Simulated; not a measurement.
# Au on Pt (111)

This session takes Pt and sets out to cut and relax a (111) slab, then compare the adsorption sites of Au.

Program: an electronic-structure code. Level of theory: DFT LDA, scalar-relativistic, plane waves, PAW. These are calculated values, not measurements.

1 further run of the same task is left out (set aside as unsound or not needed).

## 1. The structure to begin with

It takes space group Fm-3m (No. 225, cubic). The conventional cell has a = 3.894 Å, b = 3.894 Å, c = 3.894 Å, α = 90.00°, β = 90.00°, γ = 90.00°. Around Pt (site symmetry m-3m) lie 12 Pt at 2.75 Å.

Coordinates:

```
Pt
1.0
     0.00000    1.94680    1.94680
     1.94680    0.00000    1.94680
     1.94680    1.94680    0.00000
Pt
1
Direct
  0.00000 0.00000 0.00000
```

This cell was relaxed beforehand with the same method: volume 14.76 Å³/atom, gap on the mesh none (metal).

## 2. The slab

Miller indices refer to the conventional cell of the relaxed bulk, Fm-3m (No. 225): a = 3.894 Å, b = 3.894 Å, c = 3.894 Å, α = 90.00°, β = 90.00°, γ = 90.00°.

A (111) slab, 6.7 Å thick as cut, with 17 Å of vacuum; its outer planes are Pt (top) and Pt (bottom).

The slab as cut. Layers, bottom to top:

| plane | atoms per cell | height over the lowest (Å) |
| --- | --- | --- |
| 1 | Pt | 0.00 |
| 2 | Pt | 2.25 |
| 3 | Pt | 4.50 |
| 4 | Pt | 6.74 |

## 3. Relaxing the clean slab

Contents of input.yaml:

```yaml
crystal:
  lattice:
    - [2.7531922024, 0.0, 0.0]
    - [-1.3765961012, 2.3843343887, 0.0]
    - [0.0, 0.0, 23.7439160596]
  atoms:
    - { symbol: Pt, position: [0.6666666667, 0.3333333333, 0.3579864408] }
    - { symbol: Pt, position: [0.3333333333, 0.6666666667, 0.4526621469] }
    - { symbol: Pt, position: [0.0, 0.0, 0.5473378531] }
    - { symbol: Pt, position: [0.6666666667, 0.3333333333, 0.6420135592] }
basis:
  ecutwfc: 420
kpoints:
  mp_grid: { grid: [12, 12, 1] }
hamiltonian:
  xc: lda
scf:
  occupations: { method: gaussian, width: 0.1 }
output:
  forces: true
  eigenvalues: true
  write_density: true
  write_potential: true
  elf: true
  volumetric_format: npy
relax:
  adjacent_minimum: "off"
  f_tol: 0.03
  max_steps: 70
  constraints: [{ sites: [0, 1] }]
efield:
  axis: 3
  dipole_correction: true
```

Command:

```console
dft run input.yaml --threads 2 --pin off --max-ram 5120MiB --backend cpu --events-out ev --progress --plain --runs-dir out
```

Log:

```text
Warning: RAYON_NUM_THREADS=2 ignored (pool sized by the plan → 2); use --threads N
Engine: dft, aarch64-unknown-linux-gnu
Pseudopotentials: kind: paw
Pseudopotential: Pt, paw, valence charge 18, recommended cutoff 420 eV (normal), Pt.paw
Functional definition: SPW92
  exchange = slater_x
  correlation = pw_c
Crystal: 4 atoms, lattice volume = 155.868 Å³
Basis set: ecut = 420 eV, 3037 PW (Γ)
Bands: 44, of which v1, the nominal top of the filled ones, is band 36 counted from 1 (35 counted from 0)
Symmetry: 6 space group operations
k-points: 19 of 144 (time reversal used)
Non-local potential: Pt, projectors of the file, l = 0: 3, l = 1: 2, l = 2: 2, l = 3: 1
PAW form: soft (Blöchl's): semilocal exchange-correlation on the pseudo side does not see the compensation charge
PAW frozen core: Pt, regenerated for the run's functional, and the local potential with it (the file was generated under x = pbe(κ = 0.804, μ = 0.2195149727645171), c = pbe(β = 0.06672455060314922))
PAW one-centre angular grid: Pt, 590 points (default); XC on 64 Gauss nodes
Initial density: superposition of atomic densities (neutral atoms: chi_scale 0, normalization atom), corrected by the library's trained network
Initial wavefunctions: pseudopotential atomic-orbital guess
Functional: x = slater, c = lda
SCF iter   1: F=—  HF=-48978.388836 eV  |F-HF|=—  |Δ(HF+E_count)|=         —  Δρ=7.26e-3  dr2=2.91e-1  ethr=1.77e-3  p=-0.000 e·Å  D=-1.52e-14 V/Å  ΔV_dip=0.00 eV  dr2_dipole=4.39e-7  V_vac-E_F(+/−)=5.53/5.53 eV  ⟨swp⟩=9.1  Hψ=3996  notcnv=0  defer=5
efield: sawtooth ramp at fractional position 0.9500 (placed from the atoms, in the widest stretch of the axis that holds none; the zero of the levels goes with the place), width 0.1000; the density the first Hamiltonian is built on has a dipole p = -0.000 e·Å; the dipole correction subtracts the counter field D = -1.52e-14 V/Å, which shifts the + side's vacuum level by +0.00 eV against the − side's; the planar-averaged density in the ramp window peaks in size at 1.0e-5 e/Å³
preconditioner: auto → LDOS  [metal: Δε(μ)=0.082 eV  Ē_g=7.965 eV  σ=0.100 eV  W_gap=0.38  n_scr=18 (ndim 8)  ℏωp=18.8 eV  f_vac=0.566  D(μ)=4.87/eV (n_scr^D=16)  β→1.0]
SCF iter   2: F=—  HF=-48978.387391 eV  |F-HF|=—  |Δ(HF+E_count)|=   1.45e-3  Δρ=4.64e-3  dr2=6.27e-2  ethr=4.05e-4  p=-0.000 e·Å  D=-1.38e-5 V/Å  ΔV_dip=0.00 eV  dr2_dipole=9.27e-7  V_vac-E_F(+/−)=6.31/6.31 eV  ⟨swp⟩=2.5  Hψ=1338  notcnv=0  defer=37
SCF iter   3: F=—  HF=-48978.376824 eV  |F-HF|=—  |Δ(HF+E_count)|=   1.06e-2  Δρ=1.35e-3  dr2=2.66e-2  ethr=8.71e-5  p=-0.000 e·Å  D=-4.09e-5 V/Å  ΔV_dip=0.00 eV  dr2_dipole=2.98e-7  V_vac-E_F(+/−)=5.97/5.97 eV  ⟨swp⟩=2.1  Hψ=1276  notcnv=0  defer=37
SCF iter   4: F=—  HF=-48978.375365 eV  |F-HF|=—  |Δ(HF+E_count)|=   1.46e-3  Δρ=8.20e-4  dr2=5.25e-3  ethr=3.70e-5  p=0.000 e·Å  D=4.37e-6 V/Å  ΔV_dip=-0.00 eV  dr2_dipole=2.86e-8  V_vac-E_F(+/−)=6.03/6.03 eV  ⟨swp⟩=2.2  Hψ=1066  notcnv=0  defer=37
SCF iter   5: F=—  HF=-48978.374996 eV  |F-HF|=—  |Δ(HF+E_count)|=   3.69e-4  Δρ=3.33e-4  dr2=5.73e-4  ethr=7.29e-6  p=0.000 e·Å  D=4.34e-6 V/Å  ΔV_dip=-0.00 eV  dr2_dipole=3.67e-10  V_vac-E_F(+/−)=6.06/6.06 eV  ⟨swp⟩=2.0  Hψ=1065  notcnv=0  defer=34
SCF iter   6: F=—  HF=-48978.374991 eV  |F-HF|=—  |Δ(HF+E_count)|=   5.37e-6  Δρ=9.77e-5  dr2=6.90e-5  ethr=7.95e-7  p=-0.000 e·Å  D=-8.43e-6 V/Å  ΔV_dip=0.00 eV  dr2_dipole=5.14e-10  V_vac-E_F(+/−)=6.06/6.06 eV  ⟨swp⟩=1.9  Hψ=1037  notcnv=0  defer=34
SCF iter   7: F=-48978.374996 eV  HF=-48978.374995 eV  |F-HF|=1.10e-6  |Δ(HF+E_count)|=   3.46e-6  Δρ=2.68e-5  dr2=5.20e-7  ethr=3.12e-8  p=0.000 e·Å  D=5.05e-6 V/Å  ΔV_dip=-0.00 eV  dr2_dipole=2.37e-9  V_vac-E_F(+/−)=6.06/6.06 eV  ⟨swp⟩=21.6  Hψ=8555  notcnv=0
SCF 1 converged in 7 iterations: F = -48978.374996 eV  dr2 = 5.20e-7
  Residual-converged pass: ⟨swp⟩=1.0  Hψ=912  notcnv=0  max |occ|·‖R‖ = 7.1e-9 eV (tolerance 1.0e-8 eV)  dr2=5.20e-7  dr2_onsite=3.47e-8  max |Δocc| = 1.6e-10
relax step   1: F+E_penalty+E_count = -48978.37499561 eV  Δ(F+E_penalty+E_count) = +0.000e0 eV  max|allowed force component| = 2.073e-1 eV/Å  Δτ_max = 0.0000 Å  (7 SCF iters, dr2 threshold 2.25e-5 eV, accepted)
[... 13 lines left out ...]
relax step   2: F+E_penalty+E_count = -48978.37451429 eV  Δ(F+E_penalty+E_count) = +4.813e-4 eV  max|allowed force component| = 2.495e-1 eV/Å  Δτ_max = 0.0495 Å  (7 SCF iters, dr2 threshold 2.69e-6 eV, rejected (line search))
[... 11 lines left out ...]
relax step   3: F+E_penalty+E_count = -48978.37723451 eV  Δ(F+E_penalty+E_count) = -2.239e-3 eV  max|allowed force component| = 4.496e-3 eV/Å  Δτ_max = 0.0241 Å  (8 SCF iters, accepted)
WARN: The output density's exchange-correlation potential varies sharply where the density is thin. Do not read a vacuum level from v_tot or v_xc, or from such a field of the output density. On a cell that repeats whose density bears no net charge and no dipole along the vacuum's axis use v_es (v_loc + v_h of the components); under efield.dipole_correction with no amplitude use v_es + v_field, which holds any external_charges[].barrier, or the levels of the report's work_function block, which leave it out; under a non-zero efield.amplitude the vacuum is tilted and has no level; on a cell that repeats and bears such a dipole with no correction it is tilted too, and efield.dipole_correction with no amplitude gives each side of its ramp a level where efield: is served; in a cell that repeats whose density bears a net charge (total_charge, or a fill off its count) it is curved and has none; of a slab under crystal.periodic whose density bears no net charge use v_es, which has a level on each side, short of where the two are joined; of another it falls or rises all the way out and has none; of a slab beside external_charges read slab_vacuum_level instead, which it has where they leave it neutral. The grid or the basis barely resolves most such structure, and the values can differ between equally converged runs; as a rule a tighter scf.convergence.dr2_threshold does not remove it. Where the density itself ripples (under the LDA too) a higher basis.ecutwfc lessens it. The files hold the spikes' plane waves up to the density's cutoff. Files: v_tot_of_output_density and the like, and their columns of v_z.tsv (output.write_potential); v_xc_of_output_density and the like, and their columns of v_comp_z.tsv (output.write_potential_components). Measured: with its Gaussian average of σ = 0.25 Å subtracted twice, the exchange-correlation potential is over 0.1 eV at 202 of the grid points where the equally averaged density (valence and model cores) is under 1e-3 e/Å³, and 0.291 eV at the most among them, at an averaged density of 3.9e-5 e/Å³. The input density's (outcome.potential() and, of a run that writes arrays, v_tot and v_xc) is over 0.1 eV, so measured, at 203 points of its own thin density, 0.292 eV at the most. See output.write_potential in the manual, Limitations
SCF converged after 8 iterations
Free energy (F): -48978.377235 eV
Harris-Foulkes:  -48978.377235 eV  (|F-HF|=1.37e-8)
Internal energy: -48978.350561 eV  (E = F + TS)
E sigma→0 (E₀):  -48978.363898 eV
Entropy (-TS):   -0.026673 eV (-6.668 meV/atom)
Fermi energy:    5.181804 eV
Dipole field:    D = -0.000084 V/Å  (p = -0.000072 e·Å, saw-weighted, corrected)
Work function:   Φ+ = 6.0508 eV   Φ− = 6.0488 eV
Levels:          The Fermi level and band energies are counted from a zero that moves with the ramp; work functions are not
--- Per-component energies (eV) ---
  E_band       = -1812.906442
  E_kinetic    = 2551.462007
  E_local      = -118234.193981  (includes V_loc(G=0)·N_el)
  E_nonlocal   = 828.330235
  E_hartree    = 57714.950887
  E_xc         = -1039.629740
  E_vxc        = -1208.433538  (∫ρ·V_xc dr)
  E_paw        = -36710.801010  (= ΣΔE_a)
  E_vpaw       = -1179.962170  (= ΣTr[D̂ρ^β])
  E_aug_tail   = 0.000656  (compensation charges beyond the density's cutoff)
  E_efield     = 0.000000  (sawtooth field / dipole correction)
  E_vefield    = -0.000067  (∫n·V_field dr)
  E_ewald      = 45909.674908
  E_core_change = 1.855478  (= ΣΔE_core)
  E_smearing   = -0.026673  (= −TS)
  E_closure    = -0.000000  (closes the sum)
  Σ components = -48978.377235   (vs F -48978.377235, Δ=0.00e0)
--- Forces (eV/Å), atoms counted from 1 ---
  atom   1  Pt     0.00000000    -0.00000000    -0.02554008
  atom   2  Pt     0.00000000    -0.00000000     0.02496867
  atom   3  Pt    -0.00000000     0.00000000     0.00449647
  atom   4  Pt     0.00000000     0.00000000    -0.00382581
  max |Σ_I F_I| component: 9.92e-5 eV/Å
--- Band table (eV; the first three rows and the last of 19) ---
  k-point 0: bands = ["-93.5501", "-93.5294", "-93.0363", "-93.0310", "-47.8505", "-47.5828", "-47.4841", "-47.4841", "-47.4427", "-47.4427", "-47.0523", "-47.0523", "-47.0472", "-47.0472", "-46.9257", "-46.9154", "-4.8056", "-3.3872", "-2.2196", "-2.2061", "1.1755", "1.3123", "1.3123", "1.3440", "1.4119", "1.4119", "1.9138", "1.9138", "2.0209", "2.0209", "2.2506", "3.5206", "3.5206", "3.8879", "3.8879", "4.6655", "4.6762", "4.6762", "5.1904", "5.1904", "5.6915", "10.9752", "11.0044", "11.9624"]
[... 3 lines left out ...]
--- Relaxed structure (3 steps of the walk, 2 accepted, 0 SCFs on fresh bases) ---
  F+E_penalty+E_count = -48978.37723451 eV   max|allowed force component| = 4.496e-3 eV/Å
  atoms:
    - { symbol: Pt, position: [0.6666666666666666, 0.3333333333333333, 0.3579864408000001] }
    - { symbol: Pt, position: [0.3333333333333333, 0.6666666666666667, 0.45266214690000006] }
    - { symbol: Pt, position: [-2.3777990385399403e-17, -1.8503717076008884e-17, 0.5463221407492667] }
    - { symbol: Pt, position: [0.6666666666666666, 0.3333333333333333, 0.6411677548385715] }
```

Run time: 41 s. Hardware: 2 threads of Arm Neoverse N1, shared host; peak memory 0.4 GiB.

Relaxation path:

```csv
step,E - E(step 1) (eV/cell),largest force component (eV/Å)
1,0.0000,0.2073
2,0.0005,0.2495
3,-0.0022,0.0045
```

Step 1 is the start. Step 2 was tried and not accepted.

A dipole layer in the vacuum cancels the field that periodic copies would set up if the slab's two faces differ.

Atoms 1, 2 (counted from 1; the input counts from 0) are held at their places.

This gives work function 6.05 eV.

Plane-averaged electrostatic potential energy of an electron across the slab, counted from the Fermi level:

z (Å), V (eV) and a bar:
```
     2.67       6.05 ##############################
     2.97       6.05 ##############################
     3.56       6.05 ##############################
     3.86       6.05 ##############################
     4.16       6.05 ##############################
     4.45       6.05 ##############################
     5.05       6.05 ##############################
     5.34       6.04 ##############################
     5.64       6.03 ##############################
     5.94       6.00 ##############################
     6.53       5.77 ##############################
     6.83       5.38 #############################
     7.12       4.46 ############################
     7.42       2.28 ##########################
     8.01     -14.43 ##########
     8.31     -22.74 ##
     8.61     -23.96 #
     9.20      -7.20 #################
     9.50      -0.67 #######################
     9.79      -1.34 #######################
    10.09      -9.12 ###############
    10.68     -24.61 
    10.98     -22.31 ##
    11.28     -13.64 ###########
    11.58      -3.99 ####################
    12.17      -4.60 ####################
    12.47     -14.48 ##########
    12.76     -22.78 ##
    13.06     -24.44 
    13.65      -8.27 ################
    13.95      -1.01 #######################
    14.25      -0.83 #######################
    14.54      -7.86 ################
    15.14     -24.14 
    15.43     -22.36 ##
    15.73     -13.71 ###########
    16.32       2.50 ###########################
    16.62       4.55 #############################
    16.92       5.42 #############################
    17.21       5.79 ##############################
    17.81       6.00 ##############################
    18.10       6.03 ##############################
    18.40       6.04 ##############################
    18.70       6.05 ##############################
    19.29       6.05 ##############################
    19.59       6.05 ##############################
    19.89       6.05 ##############################
    20.18       6.05 ##############################
    20.78       6.05 ##############################
    21.07       6.05 ##############################
```

Density in a lattice plane of the grid's cell (edges 2.75 and 23.74 Å, at 0.333 of the third edge), which holds Pt.

Ten even steps from ' ' (0.00 e/Å³) to '@' (10.76 e/Å³):
```
            
            
            
            
            
            
    ..**@@**
            
..::..      
            
..::..      
            
..  ..**@@**
            
            
            
            
            
            
            
```
Columns run along the first of these edges and rows up along the second, over one cell in 6 and 20 even steps from the bottom left corner. Atoms in the plane (fractional): Pt at (0.67, 0.36), Pt at (0.67, 0.64).

ELF in the same plane.

Ten even steps from '0' (0.00) to '9' (0.67):
```
000000
000000
000000
000000
000000
222333
545999
333454
565333
343212
565333
333454
545999
222333
000000
000000
000000
000000
000000
000000
```
Columns run along the first of these edges and rows up along the second, over one cell in 6 and 20 even steps from the bottom left corner. Atoms in the plane (fractional): Pt at (0.67, 0.36), Pt at (0.67, 0.64).

Both are smooth fields of the valence electrons: close to the nuclei they are not physical.

(Part 1 of 4 ends here.)
